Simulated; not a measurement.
# BaC2: a two-dimensional strain map, part 2 of 3

This session takes BaC2 and sets out to strain the cell in the xy plane and along z independently.

DFT LDA, scalar-relativistic, plane waves, PAW. Earlier steps stand in the parts before.

## Step 7: Changing settings: starting moments, mp_grid.grid [5, 5, 5], mixing.algorithm anderson, mixing.beta 0.1, spin_polarized true

input.yaml reads:

```yaml
crystal:
  lattice:
    - [-2.09334495, 2.09334495, 3.81621765]
    - [2.09334495, -2.09334495, 3.81621765]
    - [2.09334495, 2.09334495, -3.81621765]
  atoms:
    - { symbol: Ba, position: [0.0, 0.0, 0.0], spin: -2.0 }
    - { symbol: C, position: [0.587008, 0.587008, 0.0], spin: -1.0 }
    - { symbol: C, position: [0.412992, 0.412992, 0.0], spin: 2.0 }
basis:
  ecutwfc: 420
kpoints:
  mp_grid: { grid: [5, 5, 5] }
hamiltonian:
  xc: lda
scf:
  occupations: { method: gaussian, width: 0.05 }
  mixing: { algorithm: anderson, beta: 0.1 }
output:
  forces: true
  eigenvalues: true
  stress: true
magnetization:
  spin_polarized: true
```

Command:

```bash
$ dft run input.yaml --threads 1 --pin off --max-ram 1228MiB --backend cpu --events-out ev --progress --plain --runs-dir out
```

What it wrote:

```text
Warning: RAYON_NUM_THREADS=1 ignored (pool sized by the plan → 1); use --threads N
Engine: dft, aarch64-unknown-linux-gnu
Pseudopotentials: kind: paw
Pseudopotential: Ba, paw, valence charge 10, recommended cutoff 420 eV (normal), Ba.paw
Pseudopotential: C, paw, valence charge 4, recommended cutoff 420 eV (normal), C.paw
Functional definition: SPW92
  exchange = slater_x
  correlation = pw_c
Crystal: 3 atoms, lattice volume = 66.892 Å³
Basis set: ecut = 420 eV, 1273 PW (Γ)
Bands: 16, of which v1, the nominal top of the filled ones, is band 9 counted from 1 (8 counted from 0)
Symmetry: 8 space group operations
Space group: I4mm (ITA 107), of the structure as read, at distance tolerance 4.1e-5 Å
Magnetic group: BNS 107.227 (UNI 887), of the structure as read, at distance tolerance 4.1e-5 Å
k-points: 18 of 125 (time reversal used)
Non-local potential: Ba, projectors of the file, l = 0: 3, l = 1: 2, l = 2: 2, l = 3: 2
Non-local potential: C, projectors of the file, l = 0: 2, l = 1: 2, l = 2: 1
PAW form: soft (Blöchl's): semilocal exchange-correlation on the pseudo side does not see the compensation charge
PAW frozen core: Ba, regenerated for the run's functional, and the local potential with it (the file was generated under x = pbe(κ = 0.804, μ = 0.2195149727645171), c = pbe(β = 0.06672455060314922))
PAW frozen core: C, regenerated for the run's functional, and the local potential with it (the file was generated under x = pbe(κ = 0.804, μ = 0.2195149727645171), c = pbe(β = 0.06672455060314922))
PAW one-centre angular grid: Ba, 194 points (default); XC on 64 Gauss nodes
PAW one-centre angular grid: C, 110 points (default); XC on 64 Gauss nodes
Initial density: superposition of atomic densities (chi_scale 0.1, normalization cell, long waves kept (reshape's long-wave potential 0.00 eV rms))
Starting moments: Σ|m| = 5 μB on 3 of 3 sites
Initial wavefunctions: pseudopotential atomic-orbital guess
Functional: x = slater, c = lda
SCF iter   1: F=—  HF=-6264.139164 eV  |F-HF|=—  |Δ(HF+E_count)|=         —  Δρ=5.24e-2 (↑5.17e-2 ↓5.24e-2)  dr2=2.00e0  dr2_m=1.16e0  M=0.000 μB ∫|m|=0.935 μB  β_m=0.10  ethr=3.10e-3  ⟨swp⟩=9.2  Hψ=4651  notcnv=0  defer=1
preconditioner: auto → none  [insulator: Δε(μ)=1.775 eV  Ē_g=12.969 eV  σ=0.050 eV  W_gap=1.00  n_scr=14 (ndim 8)  ℏωp=18.2 eV  f_vac=0.000  D(μ)=0.00/eV (n_scr^D=0)  ε∞_Penn≈3.0]
SCF iter   2: F=—  HF=-6264.097117 eV  |F-HF|=—  |Δ(HF+E_count)|=   4.20e-2  Δρ=4.69e-2 (↑4.69e-2 ↓4.69e-2)  dr2=1.33e0  dr2_m=9.86e-1  M=0.000 μB ∫|m|=0.875 μB  β_m=0.10  ethr=3.10e-3  ⟨swp⟩=1.8  Hψ=935  notcnv=0  defer=29  κ⁻¹=1.0e0(r=1)
SCF iter   3: F=—  HF=-6263.889429 eV  |F-HF|=—  |Δ(HF+E_count)|=   2.08e-1  Δρ=3.99e-2 (↑3.99e-2 ↓3.65e-2)  dr2=1.68e-1  dr2_m=8.29e-1  M=0.000 μB ∫|m|=0.825 μB  β_m=0.10  ethr=3.10e-3  ⟨swp⟩=2.5  Hψ=995  notcnv=0  defer=29  κ⁻¹=2.0e-4(r=2)
SCF iter   4: F=—  HF=-6263.983514 eV  |F-HF|=—  |Δ(HF+E_count)|=   9.41e-2  Δρ=3.50e-2 (↑3.50e-2 ↓3.33e-2)  dr2=4.26e-2  dr2_m=6.96e-1  M=0.000 μB ∫|m|=0.768 μB  β_m=0.10  ethr=9.31e-4  ⟨swp⟩=3.0  Hψ=1060  notcnv=0  defer=65  κ⁻¹=4.3e-5(r=3)
SCF iter   5: F=—  HF=-6264.085828 eV  |F-HF|=—  |Δ(HF+E_count)|=   1.02e-1  Δρ=3.10e-2 (↑3.05e-2 ↓3.10e-2)  dr2=6.13e-3  dr2_m=5.77e-1  M=0.000 μB ∫|m|=0.722 μB  β_m=0.10  ethr=2.37e-4  ⟨swp⟩=3.6  Hψ=1119  notcnv=0  defer=65  κ⁻¹=6.2e-6(r=4)
SCF iter   6: F=—  HF=-6264.167166 eV  |F-HF|=—  |Δ(HF+E_count)|=   8.13e-2  Δρ=2.85e-2 (↑2.79e-2 ↓2.85e-2)  dr2=2.67e-3  dr2_m=4.88e-1  M=0.000 μB ∫|m|=0.676 μB  β_m=0.10  ethr=3.40e-5  ⟨swp⟩=2.4  Hψ=1049  notcnv=0  defer=65  κ⁻¹=7.7e-7(r=5)
SCF iter   7: F=—  HF=-6264.236279 eV  |F-HF|=—  |Δ(HF+E_count)|=   6.91e-2  Δρ=2.62e-2 (↑2.58e-2 ↓2.62e-2)  dr2=1.07e-3  dr2_m=4.14e-1  M=0.000 μB ∫|m|=0.635 μB  β_m=0.10  ethr=1.48e-5  ⟨swp⟩=2.2  Hψ=868  notcnv=0  defer=65  κ⁻¹=6.6e-7(r=6)
SCF iter   8: F=—  HF=-6264.294579 eV  |F-HF|=—  |Δ(HF+E_count)|=   5.83e-2  Δρ=2.40e-2 (↑2.40e-2 ↓2.39e-2)  dr2=6.08e-5  dr2_m=3.52e-1  M=0.000 μB ∫|m|=0.596 μB  β_m=0.10  ethr=5.96e-6  ⟨swp⟩=2.2  Hψ=862  notcnv=0  defer=65  κ⁻¹=3.4e-8(r=7)
SCF iter   9: F=—  HF=-6264.343991 eV  |F-HF|=—  |Δ(HF+E_count)|=   4.94e-2  Δρ=2.22e-2 (↑2.21e-2 ↓2.22e-2)  dr2=3.39e-5  dr2_m=3.00e-1  M=0.000 μB ∫|m|=0.560 μB  β_m=0.10  ethr=3.38e-7  ⟨swp⟩=3.1  Hψ=1021  notcnv=0  defer=65  κ⁻¹=1.2e-8(r=7)
SCF iter  10: F=—  HF=-6264.386013 eV  |F-HF|=—  |Δ(HF+E_count)|=   4.20e-2  Δρ=2.04e-2 (↑2.04e-2 ↓2.04e-2)  dr2=7.68e-6  dr2_m=2.56e-1  M=0.000 μB ∫|m|=0.526 μB  β_m=0.10  ethr=1.88e-7  ⟨swp⟩=3.1  Hψ=1027  notcnv=0  defer=65  κ⁻¹=2.7e-7(r=7)
SCF iter  11: F=—  HF=-6264.421860 eV  |F-HF|=—  |Δ(HF+E_count)|=   3.58e-2  Δρ=1.89e-2 (↑1.89e-2 ↓1.89e-2)  dr2=1.23e-5  dr2_m=2.19e-1  M=0.000 μB ∫|m|=0.494 μB  β_m=0.10  ethr=4.27e-8  ⟨swp⟩=3.6  Hψ=1170  notcnv=0  defer=65  κ⁻¹=1.9e-7(r=7)
SCF iter  12: F=—  HF=-6264.452526 eV  |F-HF|=—  |Δ(HF+E_count)|=   3.07e-2  Δρ=1.75e-2 (↑1.74e-2 ↓1.75e-2)  dr2=3.63e-5  dr2_m=1.87e-1  M=0.000 μB ∫|m|=0.465 μB  β_m=0.10  ethr=4.27e-8  ⟨swp⟩=3.6  Hψ=1158  notcnv=0  defer=65
Mixer restart at iter 12: flushing history
spin-set hold released at iteration 12 (site moments contracting): the magnetisation degrees of freedom join the quasi-Newton model from the next iteration; the mixer history was flushed
SCF iter  13: F=—  HF=-6264.478772 eV  |F-HF|=—  |Δ(HF+E_count)|=   2.62e-2  Δρ=1.62e-2 (↑1.61e-2 ↓1.62e-2)  dr2=3.05e-5  dr2_m=1.61e-1  M=0.000 μB ∫|m|=0.437 μB  β_m=0.10  ethr=4.27e-8  ⟨swp⟩=3.6  Hψ=1162  notcnv=0  defer=65  κ⁻¹=1.0e0(r=1)
SCF iter  14: F=—  HF=-6264.637398 eV  |F-HF|=—  |Δ(HF+E_count)|=   1.59e-1  Δρ=4.00e-3 (↑4.00e-3 ↓3.71e-3)  dr2=1.34e-4  dr2_m=9.09e-3  M=0.000 μB ∫|m|=0.112 μB  β_m=0.10  ethr=4.27e-8  ⟨swp⟩=5.1  Hψ=2014  notcnv=0  defer=65  κ⁻¹=1.2e-6(r=2)
SCF iter  15: F=—  HF=-6264.644333 eV  |F-HF|=—  |Δ(HF+E_count)|=   6.93e-3  Δρ=2.29e-3 (↑1.74e-3 ↓2.29e-3)  dr2=4.79e-4  dr2_m=2.46e-3  M=0.000 μB ∫|m|=0.061 μB  β_m=0.10  ethr=4.27e-8  ⟨swp⟩=3.7  Hψ=1257  notcnv=0  defer=64  κ⁻¹=1.0e-6(r=3)
SCF iter  16: F=—  HF=-6264.647028 eV  |F-HF|=—  |Δ(HF+E_count)|=   2.70e-3  Δρ=9.30e-4 (↑4.06e-4 ↓9.30e-4)  dr2=1.20e-3  dr2_m=1.43e-4  M=0.000 μB ∫|m|=0.015 μB  β_m=0.10  ethr=4.27e-8  ⟨swp⟩=3.6  Hψ=1173  notcnv=0  defer=64  κ⁻¹=3.2e-7(r=4)
SCF iter  17: F=—  HF=-6264.646934 eV  |F-HF|=—  |Δ(HF+E_count)|=   9.40e-5  Δρ=2.85e-4 (↑2.85e-4 ↓2.44e-4)  dr2=5.64e-6  dr2_m=4.20e-5  M=0.000 μB ∫|m|=0.005 μB  β_m=0.10  ethr=4.27e-8  ⟨swp⟩=3.3  Hψ=1032  notcnv=0  defer=64  κ⁻¹=7.1e-8(r=5)
SCF iter  18: F=—  HF=-6264.646966 eV  |F-HF|=—  |Δ(HF+E_count)|=   3.16e-5  Δρ=1.43e-4 (↑1.33e-4 ↓1.43e-4)  dr2=1.87e-6  dr2_m=1.14e-5  M=0.000 μB ∫|m|=0.003 μB  β_m=0.10  ethr=3.13e-8  ⟨swp⟩=2.0  Hψ=800  notcnv=0  defer=64  κ⁻¹=1.4e-8(r=6)
SCF iter  19: F=—  HF=-6264.646980 eV  |F-HF|=—  |Δ(HF+E_count)|=   1.40e-5  Δρ=9.56e-5 (↑4.40e-5 ↓9.56e-5)  dr2=1.31e-5  dr2_m=1.45e-6  M=0.000 μB ∫|m|=0.001 μB  β_m=0.10  ethr=1.04e-8  ⟨swp⟩=2.9  Hψ=857  notcnv=0  defer=64  κ⁻¹=5.2e-9(r=7)
SCF iter  20: F=—  HF=-6264.646979 eV  |F-HF|=—  |Δ(HF+E_count)|=   1.45e-6  Δρ=1.44e-5 (↑1.19e-5 ↓1.44e-5)  dr2=2.08e-7  dr2_m=8.20e-8  M=0.000 μB ∫|m|=0.000 μB  β_m=0.10  ethr=1.04e-8  ⟨swp⟩=2.5  Hψ=829  notcnv=0  defer=64  κ⁻¹=1.4e-9(r=7)
iter 21 did not close the SCF: its close was put off for a magnetic moment that had not settled (scf_convergence_deferred on its scf_iter line)
SCF iter  21: F=-6264.646979 eV  HF=-6264.646979 eV  |F-HF|=1.53e-8  |Δ(HF+E_count)|=   2.54e-8  Δρ=1.28e-5 (↑1.01e-5 ↓1.28e-5)  dr2=7.58e-8  dr2_m=6.98e-8  M=0.000 μB ∫|m|=0.000 μB  β_m=0.10  ethr=5.56e-10  ⟨swp⟩=11.9  Hψ=3223  notcnv=0  κ⁻¹=2.4e-8(r=7)
iter 22 did not close the SCF: its close was put off for a magnetic moment that had not settled (scf_convergence_deferred on its scf_iter line)
SCF iter  22: F=-6264.646979 eV  HF=-6264.646979 eV  |F-HF|=1.53e-9  |Δ(HF+E_count)|=   4.52e-8  Δρ=4.31e-6 (↑4.31e-6 ↓3.10e-6)  dr2=7.57e-9  dr2_m=6.92e-9  M=0.000 μB ∫|m|=0.000 μB  β_m=0.10  ethr=4.21e-10  ⟨swp⟩=3.2  Hψ=2084  notcnv=0  κ⁻¹=7.1e-9(r=7)
iter 23 did not close the SCF: its close was put off for a magnetic moment that had not settled (scf_convergence_deferred on its scf_iter line)
SCF iter  23: F=-6264.646979 eV  HF=-6264.646979 eV  |F-HF|=2.75e-9  |Δ(HF+E_count)|=  7.07e-10  Δρ=3.20e-6 (↑3.20e-6 ↓2.38e-6)  dr2=2.53e-9  dr2_m=4.32e-9  M=0.000 μB ∫|m|=0.000 μB  β_m=0.10  ethr=4.21e-11  ⟨swp⟩=2.0  Hψ=1676  notcnv=0  κ⁻¹=2.1e-7(r=7)
iter 24 did not close the SCF: its close was put off for a magnetic moment that had not settled (scf_convergence_deferred on its scf_iter line)
SCF iter  24: F=-6264.646979 eV  HF=-6264.646979 eV  |F-HF|=1.09e-11  |Δ(HF+E_count)|=   4.31e-9  Δρ=5.97e-7 (↑4.75e-7 ↓5.97e-7)  dr2=1.67e-10  dr2_m=1.32e-10  M=0.000 μB ∫|m|=0.000 μB  β_m=0.10  ethr=1.40e-11  ⟨swp⟩=1.7  Hψ=1641  notcnv=0  κ⁻¹=1.0e-6(r=7)
iter 25 did not close the SCF: its close was put off for a magnetic moment that had not settled (scf_convergence_deferred on its scf_iter line)
SCF iter  25: F=-6264.646979 eV  HF=-6264.646979 eV  |F-HF|=2.91e-11  |Δ(HF+E_count)|=  1.82e-12  Δρ=5.28e-7 (↑4.35e-7 ↓5.28e-7)  dr2=1.11e-10  dr2_m=1.04e-10  M=0.000 μB ∫|m|=0.000 μB  β_m=0.10  ethr=1.00e-12  ⟨swp⟩=1.0  Hψ=1241  notcnv=0  κ⁻¹=1.6e-7(r=7)
SCF iter  26: F=-6264.646979 eV  HF=-6264.646979 eV  |F-HF|=1.82e-12  |Δ(HF+E_count)|=  5.73e-11  Δρ=1.00e-7 (↑1.00e-7 ↓1.00e-7)  dr2=7.34e-12  dr2_m=4.59e-12  M=0.000 μB ∫|m|=0.000 μB  ethr=1.00e-12  ⟨swp⟩=1.0  Hψ=1522  notcnv=0
SCF 1 converged in 26 iterations: F = -6264.646979 eV  dr2 = 7.34e-12
WARN: the starting moments were not kept: the SCF closed with an absolute magnetisation of 1.7e-6 μB, where they sum to 5 μB in size (3 sites). That is at most 0.1 of that sum. Measured as dr2_m measures the in/out step, that magnetisation stands 4.2e-13 eV from none, at or under the dr2_threshold of 1.0e-7 eV: it is no larger than a step whose dr2_m would equal this threshold. The system may hold no moment; this SCF shows only that its start led to no more than that. To try another start: raise the starting moments (crystal.atoms[].spin, magnetization.per_species, magnetization.initial_magnetization, or on a non-collinear deck that types none of these the spinor_matrix: blocks that start its atoms; where the total moment is fixed, keep their sum and leave initial_magnetization as it is; typed ones take the place of any that the run laid by itself, positive ones on a crystal's lanthanoids without a Hubbard term where scf.initial_density.shell_occupations: [] is typed) or, if the notice of its spin-set hold's release reads "site moments contracting" or "site moments show no strong build", lengthen the hold (scf.mixing.spin_hold: { on: { confirm: 4 } }). Each may lead to a state that holds a moment. A second SCF, from the converged charge density, with the starting moments and any scf.initial_density.shell_occupations laid on it anew, would have followed, and was not run: the deck does not ask for one (magnetization.retry_lost_moments is false, the default). To let it run, set magnetization.retry_lost_moments: true and run the deck again, where that key's refused combinations let it; where memory then withholds it, that run's warning says so.
this state was not tested for a lower state beside it, because the mixer in use, unlike msr1, does not test its closes by its own steps (another_mixer; see scf.mixing.algorithm and scf.lower_state_search)
SCF converged after 26 iterations
Magnetization: 0.0000 μB (9.0000 up, 9.0000 down)
Absolute magnetization: 0.0000 μB (∫|ρ↑−ρ↓|, with the PAW one-centre terms)
Spin contamination: 0.0000 ħ² per cell (⟨S²⟩ above its minimum at these occupations)
Per-site moments (μB) at R_I (Å): [(1.0593545373007986e-7, 1.2515274675247041), (1.0799920912008269e-7, 0.5478684177304798), (-1.6425282981468036e-7, 0.5478684177304798)]
Free energy (F): -6264.646979 eV
Harris-Foulkes:  -6264.646979 eV  (|F-HF|=1.82e-12)
Internal energy: -6264.646979 eV  (E = F + TS)
E sigma→0 (E₀):  -6264.646979 eV
Fermi energy:    5.495762 eV
--- Per-component energies (eV) ---
  E_band       = -67.004274
  E_kinetic    = 337.262144
  E_local      = -559.981379  (includes V_loc(G=0)·N_el)
  E_nonlocal   = 117.093886
  E_hartree    = 170.383215
  E_xc         = -259.253222
  E_vxc        = -250.411883  (∫ρ·V_xc dr)
  E_paw        = -5239.620244  (= ΣΔE_a)
  E_vpaw       = -51.733479  (= ΣTr[D̂ρ^β])
  E_aug_tail   = 0.000013  (compensation charges beyond the density's cutoff)
  E_ewald      = -830.939572
  E_core_change = 0.408181  (= ΣΔE_core)
  E_smearing   = -0.000000  (= −TS)
  E_closure    = 0.000000  (closes the sum)
  Σ components = -6264.646979   (vs F -6264.646979, Δ=0.00e0)
--- Forces (eV/Å), atoms counted from 1 ---
  atom   1  Ba     0.00000000     0.00000000     0.00000028
  atom   2  C     -0.00000000     0.00000000    -4.38766649
  atom   3  C      0.00000000    -0.00000000     4.38766609
  max |Σ_I F_I| component: 1.22e-7 eV/Å
--- Stress (GPa, compression-positive) ---
        1.429041      -0.000000      -0.000000
       -0.000000       1.429041      -0.000000
       -0.000000      -0.000000     -20.440520
  P = ⅓ Tr σ = -5.8608 GPa (-58.608 kbar)
--- Band table (eV; the first three rows and the last of 36) ---
  k-point 0 ↑: bands = ["-21.0180", "-6.9450", "-6.0320", "-6.0320", "-6.0072", "2.0321", "3.0421", "4.1570", "4.1570", "7.9677", "7.9677", "8.2143", "10.1286", "11.1981", "12.3762", "12.4023"]
  k-point 1 ↑: bands = ["-20.9868", "-7.5056", "-6.1933", "-6.0285", "-5.4065", "1.8673", "2.8431", "3.7115", "4.0876", "7.0840", "9.2662", "9.6423", "10.9224", "12.1022", "12.2709", "13.2510"]
  k-point 2 ↑: bands = ["-20.9382", "-7.3066", "-6.4416", "-6.0927", "-6.0740", "1.8537", "3.5725", "4.1504", "4.1852", "6.1584", "9.4427", "11.7079", "12.2232", "12.5408", "12.7381", "13.4165"]
  k-point 17 ↓: bands = ["-20.9815", "-7.4012", "-6.3842", "-6.0604", "-5.6186", "1.5481", "3.4751", "3.6891", "4.7846", "8.2407", "10.0738", "10.3795", "11.5629", "12.0089", "12.2348", "12.4282"]
```

It took 23 s on 1 thread of an Arm CPU, shared host; peak memory 0.32 GiB.

```tsv
run	ending	energy change	pressure (GPa)	gap (eV)	force (eV/Å)	cycles	time
step 6	converged	0	-5.9	1.19	4.39	6	11 s
variant	converged	0.0 meV/atom	-5.9	1.32	4.39	26	23 s
```

Changing the spin polarisation, k-point mesh and mixing moves the energy by 0.0 meV/atom, and the gap on the mesh goes from 1.19 to 1.32 eV. A gap read on a mesh depends on which points the mesh holds, and a coarse mesh shifts the density too. Cost: 26 SCF cycles against 6, 23 s against 11 s.

[end of part 2 of 3]
